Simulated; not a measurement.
**Methyldiphenylsulfonium hydroxide (C₁₃H₁₄OS): one molecule under many settings**

How do the results and run time of methyldiphenylsulfonium hydroxide (C₁₃H₁₄OS) respond when the settings are drawn wide?

Program: an electronic-structure code, Gaussian basis. Level of theory: the settings change from run to run. These are calculated values, not measurements.

4 further runs of the same task are left out: 4 that didn't finish. Runs told in other sessions of the task aren't counted.

## (1) The relaxed structure

The geometry comes from an earlier relaxation with PBE0-D4/def2-SVP; it is a stationary point, not always the lowest conformer.

29 atoms, charge 0, spin multiplicity 1.

Atoms are counted from 1 here; the program's logs count them from 0.

Bond lengths: C1–S2 1.809 Å, C1–H15 1.098 Å, C1–H16 1.093 Å, C1–H17 1.096 Å, S2–C3 1.920 Å, S2–C9 1.803 Å, S2–O28 1.937 Å, C3–C4 1.397 Å, C3–C8 1.392 Å, C4–C5 1.393 Å, C4–H18 1.095 Å, C5–C6 1.397 Å, C5–H19 1.093 Å, C6–C7 1.393 Å, C6–H20 1.093 Å, C7–C8 1.397 Å, C7–H21 1.093 Å, C8–H22 1.096 Å and more. Angles: S2–C1–H15 108.7°, S2–C1–H16 106.0°, S2–C1–H17 107.7°, H15–C1–H16 111.1°, H15–C1–H17 109.8°, H16–C1–H17 113.4°, C1–S2–C3 90.8°, C1–S2–C9 110.8°, C1–S2–O28 82.5°, C3–S2–C9 91.3°, C3–S2–O28 172.4°, C9–S2–O28 87.6°, S2–C3–C4 125.8°, S2–C3–C8 114.6°, C4–C3–C8 119.5°, C3–C4–C5 120.2°, C3–C4–H18 120.2°, C5–C4–H18 119.6° and more.

## (2) wB97X/def2-SVPD

Options: relativity set to none.

File in.yaml:

```yaml
crystal:
  periodic: [false, false, false]
  atoms:
    - {symbol: C, position_ang: [-0.877088, -2.432029, -0.400456]}
    - {symbol: S, position_ang: [0.104257, -1.134488, -1.192287]}
    - {symbol: C, position_ang: [-1.192565, 0.190454, -0.691651]}
    - {symbol: C, position_ang: [-1.539367, 0.542486, 0.615135]}
    - {symbol: C, position_ang: [-2.540845, 1.482854, 0.844221]}
    - {symbol: C, position_ang: [-3.198534, 2.083039, -0.232345]}
    - {symbol: C, position_ang: [-2.853047, 1.737726, -1.536453]}
    - {symbol: C, position_ang: [-1.851149, 0.790388, -1.761719]}
    - {symbol: C, position_ang: [1.310669, -0.449828, -0.041124]}
    - {symbol: C, position_ang: [1.575673, 0.918188, -0.099688]}
    - {symbol: C, position_ang: [2.523492, 1.470340, 0.759224]}
    - {symbol: C, position_ang: [3.180258, 0.666778, 1.689404]}
    - {symbol: C, position_ang: [2.907858, -0.700123, 1.738445]}
    - {symbol: C, position_ang: [1.988394, -1.268541, 0.860066]}
    - {symbol: H, position_ang: [-0.673520, -2.419523, 0.678846]}
    - {symbol: H, position_ang: [-0.550530, -3.372784, -0.850630]}
    - {symbol: H, position_ang: [-1.934342, -2.207041, -0.581494]}
    - {symbol: H, position_ang: [-1.014597, 0.092503, 1.464065]}
    - {symbol: H, position_ang: [-2.809328, 1.755697, 1.868388]}
    - {symbol: H, position_ang: [-3.980836, 2.824064, -0.050430]}
    - {symbol: H, position_ang: [-3.362545, 2.207879, -2.381704]}
    - {symbol: H, position_ang: [-1.573846, 0.512122, -2.784481]}
    - {symbol: H, position_ang: [1.036257, 1.553916, -0.804640]}
    - {symbol: H, position_ang: [2.740886, 2.539552, 0.704161]}
    - {symbol: H, position_ang: [3.913531, 1.104733, 2.370656]}
    - {symbol: H, position_ang: [3.430612, -1.338331, 2.454923]}
    - {symbol: H, position_ang: [1.826595, -2.345728, 0.818338]}
    - {symbol: O, position_ang: [1.338296, -2.597943, -1.485937]}
    - {symbol: H, position_ang: [2.075363, -2.206410, -1.970855]}
basis:
  gaussian: {orbitals: def2-SVPD}
hamiltonian: {xc: {name: wB97X}, pseudopotentials: {relativity: none}}
```

Started as:

```console
$ dft run in.yaml --threads 4 --pin off --events-out ev --progress --plain --max-ram 6963MiB
```

Output:

```text
Functional definition: wB97X
  name "wB97X"
  cite "Chai & Head-Gordon, J. Chem. Phys. 128, 084106 (2008) doi:10.1063/1.2834918"
  cite "Becke, J. Chem. Phys. 107, 8554 (1997) doi:10.1063/1.475007"
  parameter omega = 0.3/bohr
  parameter cx = 0.157706
  parameter cx1 = 0.726479
  parameter cx2 = 1.04760
  parameter cx3 = -5.70635
  parameter cx4 = 13.2794
  parameter css1 = -4.33879
  parameter css2 = 18.2308
  parameter css3 = -31.7430
  parameter css4 = 17.2901
  parameter cos1 = 2.37031
  parameter cos2 = -11.3995
  parameter cos3 = 6.58405
  parameter cos4 = -3.78132
  # The coefficients of nought are those of the uniform gas.
  exchange = spin_sum(e_x_unif_sr(omega)*poly(b97_u_x, 1 - cx, cx1, cx2, cx3, cx4)) + cx*exact_x_sr(omega)
      + exact_x_lr(omega)
  correlation = spin_sum(e_c_pw_same_spin*poly(b97_u_same, 1, css1, css2, css3, css4))
      + integral(e_c_pw_opposite_spin*poly(b97_u_opposite, 1, cos1, cos2, cos3, cos4))
3548 factors; their error is unknown
1216 factors; integrals over basis functions are off by at most 3.9e-6 eV
mean field evaluation 1: about -26559.7792 eV, gradient 7.1e1 eV
mean field evaluation 2: about -26557.9827 eV, gradient 8.3e1 eV
mean field evaluation 4: about -26570.8577 eV, gradient 4.6e0 eV
mean field evaluation 8: about -26570.9275 eV, gradient 1.2e-1 eV
mean field evaluation 16: about -26570.8258 eV, gradient 1.4e-3 eV
mean field -26570.82578308 eV, -976.4598371758 hartree, gradient 1.3e-5 eV, S^2 0.000000; 0 other end points of the search recorded, 0 dependent functions left out
reference -26570.82571885 eV, -976.4598348152 hartree; 58, 58 occupied and 364, 364 virtual orbitals, 3548 factors
Total energy: -26570.82571885 eV, -976.4598348152 hartree
```

Wall time 62 s (4 threads of Arm Neoverse V1, shared host); peak memory 2.9 GiB.

## (3) BLYP/6-31G

Set apart from the defaults: D4 dispersion.

Edit in.yaml of step 2 so:

```diff
@@ -33,3 +33,4 @@
 basis:
-  gaussian: {orbitals: def2-SVPD}
-hamiltonian: {xc: {name: wB97X}, pseudopotentials: {relativity: none}}
+  gaussian: {orbitals: 6-31G}
+hamiltonian: {xc: {name: BLYP}, dispersion: d4}
+output: {forces: true}
```

Same command.

Output, cut to the lines that bear on the results:

```text
Functional definition: BLYP
  name "BLYP"
  cite "Becke, Phys. Rev. A 38, 3098 (1988) doi:10.1103/PhysRevA.38.3098"
  cite "Lee, Yang & Parr, Phys. Rev. B 37, 785 (1988) doi:10.1103/PhysRevB.37.785"
[...]
2950 factors; their error is unknown
[...]
mean field -26575.92984794 eV, -976.6474080996 hartree, gradient 6.9e-5 eV, S^2 0.000000; 0 other end points of the search recorded, 0 dependent functions left out
[...]
reference -26575.93030795 eV, -976.6474250045 hartree; 58, 58 occupied and 109, 109 virtual orbitals, 2950 factors
Total energy: -26578.30128068 eV, -976.7345566454 hartree
Atom 0 at    -0.877088    -2.432029    -0.400456 Å, force    -0.976315    -1.380887     0.730275 eV/Å
Atom 1 at     0.104257    -1.134488    -1.192287 Å, force    -0.666527     1.345657    -1.963083 eV/Å
Atom 2 at    -1.192565     0.190454    -0.691651 Å, force    -0.670738     0.727323     0.298719 eV/Å
[...]
Atom 19 at    -3.980836     2.824064    -0.050430 Å, force    -0.007020     0.006853     0.003459 eV/Å
Atom 20 at    -3.362545     2.207879    -2.381704 Å, force    -0.009212     0.009323    -0.012762 eV/Å
Atom 21 at    -1.573846     0.512122    -2.784481 Å, force    -0.005766     0.005510    -0.016039 eV/Å
Atom 22 at     1.036257     1.553916    -0.804640 Å, force     0.015000    -0.015475     0.036283 eV/Å
Atom 23 at     2.740886     2.539552     0.704161 Å, force     0.006911     0.004185    -0.003451 eV/Å
Atom 24 at     3.913531     1.104733     2.370656 Å, force     0.005344     0.001917     0.002102 eV/Å
Atom 25 at     3.430612    -1.338331     2.454923 Å, force    -0.004041    -0.000298     0.007942 eV/Å
Atom 26 at     1.826595    -2.345728     0.818338 Å, force     0.047211     0.041793    -0.019040 eV/Å
Atom 27 at     1.338296    -2.597943    -1.485937 Å, force     0.465302    -2.233873     0.254825 eV/Å
Atom 28 at     2.075363    -2.206410    -1.970855 Å, force     1.136311     0.331400    -0.699184 eV/Å
Dipole moment:    -0.143011     0.460924     0.341689 e Å
```

Wall time 6 s (4 threads of Arm Neoverse V1, shared host).

Largest force 2.472 eV/Å, dipole 2.84 D.

## (4) wB97X-V/cc-pVDZ

Options: atoms shaken by 0.08 Å.

File in.yaml:

```yaml
crystal:
  periodic: [false, false, false]
  atoms:
    - {symbol: C, position_ang: [-0.913858, -2.286981, -0.393369]}
    - {symbol: S, position_ang: [0.097028, -1.200546, -1.219649]}
    - {symbol: C, position_ang: [-1.214982, 0.230349, -0.724366]}
    - {symbol: C, position_ang: [-1.452834, 0.518587, 0.626838]}
    - {symbol: C, position_ang: [-2.611874, 1.460995, 0.722717]}
    - {symbol: C, position_ang: [-3.229860, 2.108910, -0.449530]}
    - {symbol: C, position_ang: [-2.797937, 1.758861, -1.399110]}
    - {symbol: C, position_ang: [-1.846250, 0.739573, -1.752887]}
    - {symbol: C, position_ang: [1.348262, -0.378621, 0.193926]}
    - {symbol: C, position_ang: [1.542645, 0.948933, -0.041926]}
    - {symbol: C, position_ang: [2.438028, 1.488639, 0.787835]}
    - {symbol: C, position_ang: [3.173373, 0.762714, 1.678981]}
    - {symbol: C, position_ang: [3.003562, -0.748153, 1.785197]}
    - {symbol: C, position_ang: [2.018092, -1.195342, 0.951116]}
    - {symbol: H, position_ang: [-0.645934, -2.352236, 0.749829]}
    - {symbol: H, position_ang: [-0.452748, -3.506731, -0.966067]}
    - {symbol: H, position_ang: [-1.963823, -2.169956, -0.674900]}
    - {symbol: H, position_ang: [-1.062845, 0.049709, 1.442600]}
    - {symbol: H, position_ang: [-2.742899, 1.555872, 1.817698]}
    - {symbol: H, position_ang: [-3.976529, 2.865734, -0.092664]}
    - {symbol: H, position_ang: [-3.304104, 2.227942, -2.141690]}
    - {symbol: H, position_ang: [-1.466096, 0.538582, -2.796737]}
    - {symbol: H, position_ang: [1.031979, 1.549673, -0.911543]}
    - {symbol: H, position_ang: [2.763052, 2.571087, 0.565393]}
    - {symbol: H, position_ang: [3.961940, 1.195719, 2.403228]}
    - {symbol: H, position_ang: [3.530074, -1.328060, 2.391965]}
    - {symbol: H, position_ang: [1.680993, -2.307648, 0.841162]}
    - {symbol: O, position_ang: [1.463710, -2.608834, -1.377945]}
    - {symbol: H, position_ang: [2.054626, -2.135888, -1.871042]}
basis:
  gaussian: {orbitals: cc-pVDZ}
hamiltonian: {xc: {name: wB97X-V}}
scf: {omitted_lower_state_checks: [starts]}
output: {forces: true}
```

The command is unchanged.

Output, cut to the lines that bear on the results:

```text
Functional definition: wB97X-V
  name "wB97X-V"
  cite "Mardirossian & Head-Gordon, Phys. Chem. Chem. Phys. 16, 9904 (2014) doi:10.1039/C3CP54374A"
  cite "Becke, J. Chem. Phys. 107, 8554 (1997) doi:10.1063/1.475007"
  cite "Vydrov & Van Voorhis, J. Chem. Phys. 133, 244103 (2010) doi:10.1063/1.3521275"
[...]
      + integral(e_c_pw_opposite_spin*poly(b97_u_opposite, cos0, cos1)) + vv10(b, c)
[...]
2641 factors; integrals over basis functions are off by at most 1.2e-3 eV
853 factors; integrals over basis functions are off by at most 5.0e-6 eV
[...]
mean field -26574.79356284 eV, -976.6056503923 hartree, gradient 3.9e-5 eV, S^2 0.000000; 0 other end points of the search recorded, 0 dependent functions left out
[...]
reference -26574.79356005 eV, -976.6056502899 hartree; 58, 58 occupied and 226, 226 virtual orbitals, 2641 factors
Total energy: -26574.79356005 eV, -976.6056502899 hartree
[...]
Atom 20 at    -3.304104     2.227942    -2.141690 Å, force    -1.090348     1.408503    -4.172510 eV/Å
Atom 21 at    -1.466096     0.538582    -2.796737 Å, force    -0.879967     0.228145     0.890758 eV/Å
Atom 22 at     1.031979     1.549673    -0.911543 Å, force     0.843351    -1.243000     1.888106 eV/Å
Atom 23 at     2.763052     2.571087     0.565393 Å, force    -0.594586    -1.340953     0.774475 eV/Å
Atom 24 at     3.961940     1.195719     2.403228 Å, force    -1.244138    -0.275098    -1.412598 eV/Å
Atom 25 at     3.530074    -1.328060     2.391965 Å, force     2.651517    -2.658697     3.017278 eV/Å
Atom 26 at     1.680993    -2.307648     0.841162 Å, force     1.118267     1.783381     0.290868 eV/Å
Atom 27 at     1.463710    -2.608834    -1.377945 Å, force    -3.301468    -2.076110     2.245458 eV/Å
Atom 28 at     2.054626    -2.135888    -1.871042 Å, force     2.954429     2.050540    -2.320262 eV/Å
Dipole moment:    -0.160729     0.490276     0.287133 e Å
Checks for a lower state left out: starts
```

Wall time 44 s (4 threads of Arm Neoverse V1, shared host); peak memory 1.9 GiB.

Largest force 33.100 eV/Å, dipole 2.84 D.

## (5) SVWN5/def2-mTZVPP

Set apart from the defaults: multiplicity 3.

File in.yaml:

```yaml
crystal:
  periodic: [false, false, false]
  atoms:
    - {symbol: C, position_ang: [-0.877088, -2.432029, -0.400456]}
    - {symbol: S, position_ang: [0.104257, -1.134488, -1.192287]}
    - {symbol: C, position_ang: [-1.192565, 0.190454, -0.691651]}
    - {symbol: C, position_ang: [-1.539367, 0.542486, 0.615135]}
    - {symbol: C, position_ang: [-2.540845, 1.482854, 0.844221]}
    - {symbol: C, position_ang: [-3.198534, 2.083039, -0.232345]}
    - {symbol: C, position_ang: [-2.853047, 1.737726, -1.536453]}
    - {symbol: C, position_ang: [-1.851149, 0.790388, -1.761719]}
    - {symbol: C, position_ang: [1.310669, -0.449828, -0.041124]}
    - {symbol: C, position_ang: [1.575673, 0.918188, -0.099688]}
    - {symbol: C, position_ang: [2.523492, 1.470340, 0.759224]}
    - {symbol: C, position_ang: [3.180258, 0.666778, 1.689404]}
    - {symbol: C, position_ang: [2.907858, -0.700123, 1.738445]}
    - {symbol: C, position_ang: [1.988394, -1.268541, 0.860066]}
    - {symbol: H, position_ang: [-0.673520, -2.419523, 0.678846]}
    - {symbol: H, position_ang: [-0.550530, -3.372784, -0.850630]}
    - {symbol: H, position_ang: [-1.934342, -2.207041, -0.581494]}
    - {symbol: H, position_ang: [-1.014597, 0.092503, 1.464065]}
    - {symbol: H, position_ang: [-2.809328, 1.755697, 1.868388]}
    - {symbol: H, position_ang: [-3.980836, 2.824064, -0.050430]}
    - {symbol: H, position_ang: [-3.362545, 2.207879, -2.381704]}
    - {symbol: H, position_ang: [-1.573846, 0.512122, -2.784481]}
    - {symbol: H, position_ang: [1.036257, 1.553916, -0.804640]}
    - {symbol: H, position_ang: [2.740886, 2.539552, 0.704161]}
    - {symbol: H, position_ang: [3.913531, 1.104733, 2.370656]}
    - {symbol: H, position_ang: [3.430612, -1.338331, 2.454923]}
    - {symbol: H, position_ang: [1.826595, -2.345728, 0.818338]}
    - {symbol: O, position_ang: [1.338296, -2.597943, -1.485937]}
    - {symbol: H, position_ang: [2.075363, -2.206410, -1.970855]}
basis:
  gaussian: {orbitals: def2-mTZVPP}
magnetization: {spin_polarized: true, initial_magnetization: 2}
hamiltonian: {xc: {name: SVWN5}}
scf: {omitted_lower_state_checks: [starts]}
output: {forces: true}
```

Launched as before.

Output, cut to the lines that bear on the results:

```text
Functional definition: SVWN5
  name "SVWN5"
  cite "Dirac, Proc. Camb. Phil. Soc. 26, 376 (1930) doi:10.1017/S0305004100016108"
  cite "Slater, Phys. Rev. 81, 385 (1951) doi:10.1103/PhysRev.81.385"
  cite "Vosko, Wilk & Nusair, Can. J. Phys. 58, 1200 (1980) doi:10.1139/p80-159"
[...]
3603 factors; their error is unknown
[...]
mean field -26413.60447381 eV, -970.6820606285 hartree, gradient 3.1e-6 eV, S^2 2.003433; 0 other end points of the search recorded, 0 dependent functions left out
[...]
reference -26413.60452955 eV, -970.6820626768 hartree; 59, 57 occupied and 309, 311 virtual orbitals, 3603 factors
Total energy: -26413.60452955 eV, -970.6820626768 hartree
Atom 0 at    -0.877088    -2.432029    -0.400456 Å, force    -0.193370    -0.249460     0.303945 eV/Å
Atom 1 at     0.104257    -1.134488    -1.192287 Å, force     0.980088     0.727068     1.666803 eV/Å
[...]
Atom 20 at    -3.362545     2.207879    -2.381704 Å, force    -0.009277     0.020317    -0.057191 eV/Å
Atom 21 at    -1.573846     0.512122    -2.784481 Å, force    -0.027418    -0.011486    -0.059945 eV/Å
Atom 22 at     1.036257     1.553916    -0.804640 Å, force    -0.044140     0.096308    -0.101558 eV/Å
Atom 23 at     2.740886     2.539552     0.704161 Å, force    -0.049718     0.055444    -0.044316 eV/Å
Atom 24 at     3.913531     1.104733     2.370656 Å, force     0.019419    -0.005318     0.040981 eV/Å
Atom 25 at     3.430612    -1.338331     2.454923 Å, force     0.006796    -0.070801     0.036557 eV/Å
Atom 26 at     1.826595    -2.345728     0.818338 Å, force    -0.077631    -0.146241     0.174117 eV/Å
Atom 27 at     1.338296    -2.597943    -1.485937 Å, force    -0.507873    -0.256908    -0.193996 eV/Å
Atom 28 at     2.075363    -2.206410    -1.970855 Å, force     0.589667     0.332232    -0.329460 eV/Å
Dipole moment:    -0.314284     0.050423    -0.046401 e Å
Checks for a lower state left out: starts
```

Run time: 35 s. Hardware: 4 threads of Arm Neoverse V1, shared host; peak memory 2.7 GiB.

Largest force 2.593 eV/Å, dipole 1.55 D, ⟨S²⟩ 2.003.

## (6) All runs side by side

```
            level  charge  multiplicity  geometry  functions  energy (eV)  time
  wB97X/def2-SVPD       0             1   relaxed        422   -26570.826  62 s
       BLYP/6-31G       0             1   relaxed        167   -26578.301   6 s
  wB97X-V/cc-pVDZ       0             1    shaken        284   -26574.794  44 s
SVWN5/def2-mTZVPP       0             3   relaxed        368   -26413.605  35 s
```

## (7) Summary of results

| quantity | value |
| --- | --- |
| runs | 4 |
| quickest | BLYP/6-31G, 6 s |
| slowest | wB97X/def2-SVPD, 62 s |
| spread of total energies, same state and geometry | 7.5 eV |

Run time spans a factor of 10, from BLYP/6-31G to wB97X/def2-SVPD. The jobs differ in tasks and options as well as level. Total energies at one charge and spin differ by 7 eV between levels, so only differences within one level mean anything. At the PBE0-D4/def2-SVP geometry and in the same state, the sound runs without point charges leave forces up to 2.47 eV/Å (BLYP/6-31G), against 33.1 eV/Å where the atoms were moved.
